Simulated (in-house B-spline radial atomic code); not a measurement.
**Md²⁷⁺: excited configurations**

Wanted: excitation energies of Md²⁷⁺ as differences of total energies (ΔSCF).

Method: Dirac-Hartree-Fock, average of configuration, Fermi nucleus, basis-set limit. Code: in-house B-spline radial atomic code version 1.

### Step 1. The atom as given

```
element       : mendelevium (Z = 101)
charge        : +27
electrons     : 74
configuration : [Xe] 4f14 5d6
Hamiltonian   : Dirac-Coulomb
nucleus       : Fermi, rms radius 5.892 fm
```

The outer shells:

[Xe] 4f14 5d6
```
[Xe] core
4f [↑↓][↑↓][↑↓][↑↓][↑↓][↑↓][↑↓]
5d [↑↓][↑ ][↑ ][↑ ][↑ ]
```

The boxes draw the filling by Hund's rule, which heavy ions in jj coupling don't follow; these runs average over all states of the configuration.

Settings, as recorded:

```ini
Z = 101
electrons = 74.0
configuration = [Xe] 4f14 5d6
hamiltonian = dirac
method = hf
spin_polarised = False
nucleus = fermi
rms_radius = 5.892056891708521
mass_number = 258
atomic_mass = 258.098433634
speed_of_light = 137.035999084
```

This reference run was done before. Its total energy is -35508.524044 hartree, and its levels are (the highest eight at most):

```csv
orbital,occupation,energy (eV),<r> (bohr)
4d5/2,6,-1776.24,0.3113
4f5/2,6,-1357.04,0.2922
4f7/2,8,-1336.73,0.2972
5s1/2,2,-1163.65,0.5396
5p1/2,2,-1071.69,0.5500
5p3/2,4,-951.72,0.6110
5d3/2,2.4,-815.25,0.6380
5d5/2,3.6,-795.19,0.6555
```

### Step 2. Configuration [Kr] 4d9 4f14 5s2 5p6 5d6 9g1

Changes to the settings of step 1:

```diff
@@ -2,3 +2,3 @@
 electrons = 74.0
-configuration = [Xe] 4f14 5d6
+configuration = [Kr] 4d9 4f14 5s2 5p6 5d6 9g1
 hamiltonian = dirac
```

Main fields of the result record, rounded:

```text
{
  "status": "converged",
  "iterations": 9,
  "energy [hartree]": {"total": -35447.6461678, "kinetic": 46016.1182499, "nuclear": -91777.4814761, "coulomb": 10830.9222266, "exact_exchange": -517.205168167},
  "breit [hartree]": {"gaunt": 59.19253, "retardation": -6.148453, "frequency_dependence": -1.584142},
  "qed [hartree]": {"self_energy": 51.56419, "uehling": -15.02283, "wichmann_kroll": 0.8804621},
  "recoil [hartree]": 0.04082988,
  "total_with_corrections [hartree]": -35358.7235748,
  "orbitals [hartree, bohr; first row names the columns]": [
    ["name", "occ", "eps", "<r>"],
    ["1s1/2", 2.0, -5419.9338, 0.011811],
    ["2s1/2", 2.0, -1081.7469, 0.048635],
    ["2p1/2", 2.0, -1046.8474, 0.038827],
    ["2p3/2", 4.0, -820.29761, 0.050323],
    ["3s1/2", 2.0, -306.00814, 0.12714],
    ["3p1/2", 2.0, -290.02946, 0.11879],
    ["3p3/2", 4.0, -235.98572, 0.13917],
    ["3d3/2", 4.0, -211.41111, 0.11963],
    ["3d5/2", 6.0, -201.17423, 0.12548],
    ["4s1/2", 2.0, -104.21611, 0.27276],
    ["4p1/2", 2.0, -96.704016, 0.26952],
    ["4p3/2", 4.0, -81.57381, 0.30622],
    ["4d3/2", 3.6, -69.945619, 0.29889],
    ["4d5/2", 5.4, -67.239356, 0.30929],
    ["4f5/2", 6.0, -51.848338, 0.28996],
    ["4f7/2", 8.0, -51.09229, 0.29482],
    ["5s1/2", 2.0, -44.152873, 0.53499],
    ["5p1/2", 2.0, -40.749611, 0.54466],
    ["5p3/2", 4.0, -36.223022, 0.6043],
    ["5d3/2", 2.4, -31.158926, 0.62947],
    ["5d5/2", 3.6, -30.394335, 0.64654],
    ["9g7/2", 0.44444, -5.2181525, 3.6541],
    ["9g9/2", 0.55556, -5.2140876, 3.6573]
  ],
  "sum_r [bohr^k]": {"-1": 909.0108, "1": 23.90437, "2": 24.28752},
  "energy_minus_base [hartree]": 60.8778763,
  "energy_minus_base_with_corrections [hartree]": 60.8107986
}
```

Run time: 1.4 s. Hardware: 1 thread, shared host.

energy_minus_base is the energy less that of the reference run.

### Step 3. Run with [Kr] 4d9 4f14 5s2 5p6 5d6 9s1

Changes to the settings of step 2:

```diff
@@ -2,3 +2,3 @@
 electrons = 74.0
-configuration = [Kr] 4d9 4f14 5s2 5p6 5d6 9g1
+configuration = [Kr] 4d9 4f14 5s2 5p6 5d6 9s1
 hamiltonian = dirac
```

From the record:

```text
{
  "status": "converged",
  "iterations": 9,
  "energy [hartree]": {"total": -35450.0451527, "kinetic": 46019.7838302, "nuclear": -91789.5432844, "coulomb": 10836.9405872, "exact_exchange": -517.226285725},
  "breit [hartree]": {"gaunt": 59.19731, "retardation": -6.149045, "frequency_dependence": -1.584053},
  "qed [hartree]": {"self_energy": 51.56889, "uehling": -15.02426, "wichmann_kroll": 0.8805395},
  "recoil [hartree]": 0.04083538,
  "total_with_corrections [hartree]": -35361.114928,
  "orbitals [hartree, bohr; first row names the columns]": [
    ["name", "occ", "eps", "<r>"],
    ["1s1/2", 2.0, -5419.83, 0.011811],
    ["2s1/2", 2.0, -1081.6533, 0.048635],
    ["2p1/2", 2.0, -1046.7506, 0.038828],
    ["2p3/2", 4.0, -820.20306, 0.050323],
    ["3s1/2", 2.0, -305.92401, 0.12714],
    ["3p1/2", 2.0, -289.94305, 0.11879],
    ["3p3/2", 4.0, -235.90114, 0.13918],
    ["3d3/2", 4.0, -211.32455, 0.11963],
    ["3d5/2", 6.0, -201.08822, 0.12549],
    ["4s1/2", 2.0, -104.14066, 0.27276],
    ["4p1/2", 2.0, -96.626548, 0.26953],
    ["4p3/2", 4.0, -81.497011, 0.30623],
    ["4d3/2", 3.6, -69.867856, 0.29889],
    ["4d5/2", 5.4, -67.161767, 0.3093],
    ["4f5/2", 6.0, -51.769778, 0.28997],
    ["4f7/2", 8.0, -51.013844, 0.29483],
    ["5s1/2", 2.0, -44.078232, 0.53493],
    ["5p1/2", 2.0, -40.67278, 0.54464],
    ["5p3/2", 4.0, -36.145914, 0.60429],
    ["5d3/2", 2.4, -31.081131, 0.62946],
    ["5d5/2", 3.6, -30.316538, 0.64654],
    ["9s1/2", 1.0, -7.6148819, 2.7708]
  ],
  "sum_r [bohr^k]": {"-1": 909.1302, "1": 23.01936, "2": 17.68474},
  "energy_minus_base [hartree]": 58.4788914,
  "energy_minus_base_with_corrections [hartree]": 58.4194454
}
```

It took 1.1 s on 1 thread, shared host.

### Step 4. Configuration [Xe] 4f13 5d6 9f1

Changes to the settings of step 3:

```diff
@@ -2,3 +2,3 @@
 electrons = 74.0
-configuration = [Kr] 4d9 4f14 5s2 5p6 5d6 9s1
+configuration = [Xe] 4f13 5d6 9f1
 hamiltonian = dirac
```

From the record:

```text
{
  "status": "converged",
  "iterations": 9,
  "energy [hartree]": {"total": -35465.184929, "kinetic": 46036.8338474, "nuclear": -91816.5495109, "coulomb": 10832.7962067, "exact_exchange": -518.265472126},
  "breit [hartree]": {"gaunt": 59.27038, "retardation": -6.160799, "frequency_dependence": -1.584776},
  "qed [hartree]": {"self_energy": 51.56585, "uehling": -15.02215, "wichmann_kroll": 0.8804238},
  "recoil [hartree]": 0.04083265,
  "total_with_corrections [hartree]": -35376.1951775,
  "orbitals [hartree, bohr; first row names the columns]": [
    ["name", "occ", "eps", "<r>"],
    ["1s1/2", 2.0, -5419.5392, 0.011811],
    ["2s1/2", 2.0, -1081.4668, 0.048641],
    ["2p1/2", 2.0, -1046.5319, 0.038832],
    ["2p3/2", 4.0, -820.03279, 0.050332],
    ["3s1/2", 2.0, -306.03223, 0.12716],
    ["3p1/2", 2.0, -290.02901, 0.11882],
    ["3p3/2", 4.0, -236.01825, 0.13921],
    ["3d3/2", 4.0, -211.40641, 0.11954],
    ["3d5/2", 6.0, -201.18358, 0.12538],
    ["4s1/2", 2.0, -104.31538, 0.27271],
    ["4p1/2", 2.0, -96.82723, 0.26947],
    ["4p3/2", 4.0, -81.679702, 0.30609],
    ["4d3/2", 4.0, -69.932564, 0.29917],
    ["4d5/2", 6.0, -67.220291, 0.30962],
    ["5s1/2", 2.0, -44.152453, 0.53482],
    ["5p1/2", 2.0, -40.748277, 0.54448],
    ["5p3/2", 4.0, -36.218969, 0.60414],
    ["4f5/2", 5.5714, -51.954167, 0.28968],
    ["4f7/2", 7.4286, -51.195701, 0.29453],
    ["5d3/2", 2.4, -31.158432, 0.62889],
    ["5d5/2", 3.6, -30.39362, 0.64592],
    ["9f5/2", 0.42857, -5.8355959, 3.3971],
    ["9f7/2", 0.57143, -5.8155996, 3.4093]
  ],
  "sum_r [bohr^k]": {"-1": 909.3976, "1": 23.658, "2": 22.15813},
  "energy_minus_base [hartree]": 43.3391151,
  "energy_minus_base_with_corrections [hartree]": 43.3391959
}
```

Wall time 2.1 s (1 thread, shared host).

### Step 5. Configuration [Kr] 4d9 4f14 5s2 5p6 5d6 5g1

Changes to the settings of step 4:

```diff
@@ -2,3 +2,3 @@
 electrons = 74.0
-configuration = [Xe] 4f13 5d6 9f1
+configuration = [Kr] 4d9 4f14 5s2 5p6 5d6 5g1
 hamiltonian = dirac
```

From the record:

```text
{
  "status": "converged",
  "iterations": 9,
  "energy [hartree]": {"total": -35460.0753569, "kinetic": 46027.9717145, "nuclear": -91870.0580176, "coulomb": 10899.630517, "exact_exchange": -517.619570865},
  "breit [hartree]": {"gaunt": 59.18752, "retardation": -6.147929, "frequency_dependence": -1.583941},
  "qed [hartree]": {"self_energy": 51.56297, "uehling": -15.02259, "wichmann_kroll": 0.8804482},
  "recoil [hartree]": 0.04083695,
  "total_with_corrections [hartree]": -35371.1580443,
  "orbitals [hartree, bohr; first row names the columns]": [
    ["name", "occ", "eps", "<r>"],
    ["1s1/2", 2.0, -5419.0133, 0.011811],
    ["2s1/2", 2.0, -1080.8162, 0.048635],
    ["2p1/2", 2.0, -1045.9193, 0.038827],
    ["2p3/2", 4.0, -819.36618, 0.050323],
    ["3s1/2", 2.0, -305.05788, 0.12713],
    ["3p1/2", 2.0, -289.08119, 0.11878],
    ["3p3/2", 4.0, -235.03282, 0.13917],
    ["3d3/2", 4.0, -210.46281, 0.11962],
    ["3d5/2", 6.0, -200.2245, 0.12548],
    ["4s1/2", 2.0, -103.24545, 0.27277],
    ["4p1/2", 2.0, -95.73452, 0.26953],
    ["4p3/2", 4.0, -80.605765, 0.30627],
    ["4d3/2", 3.6, -68.980096, 0.29895],
    ["4d5/2", 5.4, -66.27454, 0.30938],
    ["4f5/2", 6.0, -50.887255, 0.29011],
    ["4f7/2", 8.0, -50.131345, 0.29498],
    ["5s1/2", 2.0, -43.2503, 0.53616],
    ["5p1/2", 2.0, -39.855544, 0.54607],
    ["5p3/2", 4.0, -35.363073, 0.60645],
    ["5d3/2", 2.4, -30.319859, 0.63259],
    ["5d5/2", 3.6, -29.565129, 0.64997],
    ["5g7/2", 0.44444, -17.667724, 0.77338],
    ["5g9/2", 0.55556, -17.65393, 0.77557]
  ],
  "sum_r [bohr^k]": {"-1": 909.9273, "1": 21.05974, "2": 9.880868},
  "energy_minus_base [hartree]": 48.4486872,
  "energy_minus_base_with_corrections [hartree]": 48.3763291
}
```

It took 1.1 s on 1 thread, shared host.

### Step 6. [Kr] 4d10 4f14 5s2 5p5 5d6 9g1

Changes to the settings of step 5:

```diff
@@ -2,3 +2,3 @@
 electrons = 74.0
-configuration = [Kr] 4d9 4f14 5s2 5p6 5d6 5g1
+configuration = [Kr] 4d10 4f14 5s2 5p5 5d6 9g1
 hamiltonian = dirac
```

From the record:

```text
{
  "status": "converged",
  "iterations": 9,
  "energy [hartree]": {"total": -35477.3203519, "kinetic": 46038.9192734, "nuclear": -91885.9832985, "coulomb": 10890.1496539, "exact_exchange": -520.405980731},
  "breit [hartree]": {"gaunt": 59.21578, "retardation": -6.151388, "frequency_dependence": -1.580557},
  "qed [hartree]": {"self_energy": 51.54802, "uehling": -15.01937, "wichmann_kroll": 0.8802345},
  "recoil [hartree]": 0.04082202,
  "total_with_corrections [hartree]": -35388.3867991,
  "orbitals [hartree, bohr; first row names the columns]": [
    ["name", "occ", "eps", "<r>"],
    ["1s1/2", 2.0, -5418.7858, 0.011811],
    ["2s1/2", 2.0, -1080.5288, 0.048637],
    ["2p1/2", 2.0, -1045.6288, 0.038829],
    ["2p3/2", 4.0, -819.08281, 0.050327],
    ["3s1/2", 2.0, -304.94664, 0.12717],
    ["3p1/2", 2.0, -288.94928, 0.11883],
    ["3p3/2", 4.0, -234.94317, 0.13925],
    ["3d3/2", 4.0, -210.34927, 0.11956],
    ["3d5/2", 6.0, -200.12306, 0.12541],
    ["4s1/2", 2.0, -103.4886, 0.27332],
    ["4p1/2", 2.0, -95.999809, 0.27037],
    ["4p3/2", 4.0, -80.951717, 0.30743],
    ["4d3/2", 4.0, -69.225272, 0.30031],
    ["4d5/2", 6.0, -66.538524, 0.3109],
    ["4f5/2", 6.0, -51.146573, 0.29167],
    ["4f7/2", 8.0, -50.398597, 0.29663],
    ["5s1/2", 2.0, -43.725789, 0.53729],
    ["5p1/2", 1.6667, -40.433268, 0.54718],
    ["5p3/2", 3.3333, -35.97914, 0.60706],
    ["5d3/2", 2.4, -30.902429, 0.63347],
    ["5d5/2", 3.6, -30.149145, 0.65045],
    ["9g7/2", 0.44444, -5.2032522, 3.665],
    ["9g9/2", 0.55556, -5.1994177, 3.6681]
  ],
  "sum_r [bohr^k]": {"-1": 910.085, "1": 23.7251, "2": 24.19568},
  "energy_minus_base [hartree]": 31.2036922,
  "energy_minus_base_with_corrections [hartree]": 31.1475743
}
```

It took 1.4 s on 1 thread, shared host.

### Step 7. Energies above the reference

| net move | configuration | energy above the reference (eV) | with Breit, QED, recoil (eV) | largest <r> (bohr) |
| --- | --- | --- | --- | --- |
| 5p → 9g | [Kr] 4d10 4f14 5s2 5p5 5d6 9g1 | 849.10 | 847.57 | 3.67 |
| 4f → 9f | [Xe] 4f13 5d6 9f1 | 1179.32 | 1179.32 | 3.41 |
| 4d → 5g | [Kr] 4d9 4f14 5s2 5p6 5d6 5g1 | 1318.36 | 1316.39 | 0.776 |
| 4d → 9s | [Kr] 4d9 4f14 5s2 5p6 5d6 9s1 | 1591.29 | 1589.67 | 2.77 |
| 4d → 9g | [Kr] 4d9 4f14 5s2 5p6 5d6 9g1 | 1656.57 | 1654.75 | 3.66 |

Quantum defects of the promoted electron, δ = n − ζ/√(−2ε) with ζ = 28 and ε its orbital energy in hartree:

| promotion | δ |
| --- | --- |
| 5p → 9g | 0.319 |
| 4f → 9f | 0.796 |
| 4d → 9s | 1.825 |
| 4d → 9g | 0.331 |

The energies run from 849.10 eV (5p → 9g) to 1656.57 eV (4d → 9g). 5 of them lie more than 2 % above the ionisation threshold that Koopmans' theorem gives (795.19 eV), where such states can decay by emitting an electron. Two partly filled shells share a symmetry and can mix in the average, which may lower the energy, for: 4f → 9f; 4d → 5g; 4d → 9s; 4d → 9g. These are averages over configurations, without correlation, not spectroscopic levels.
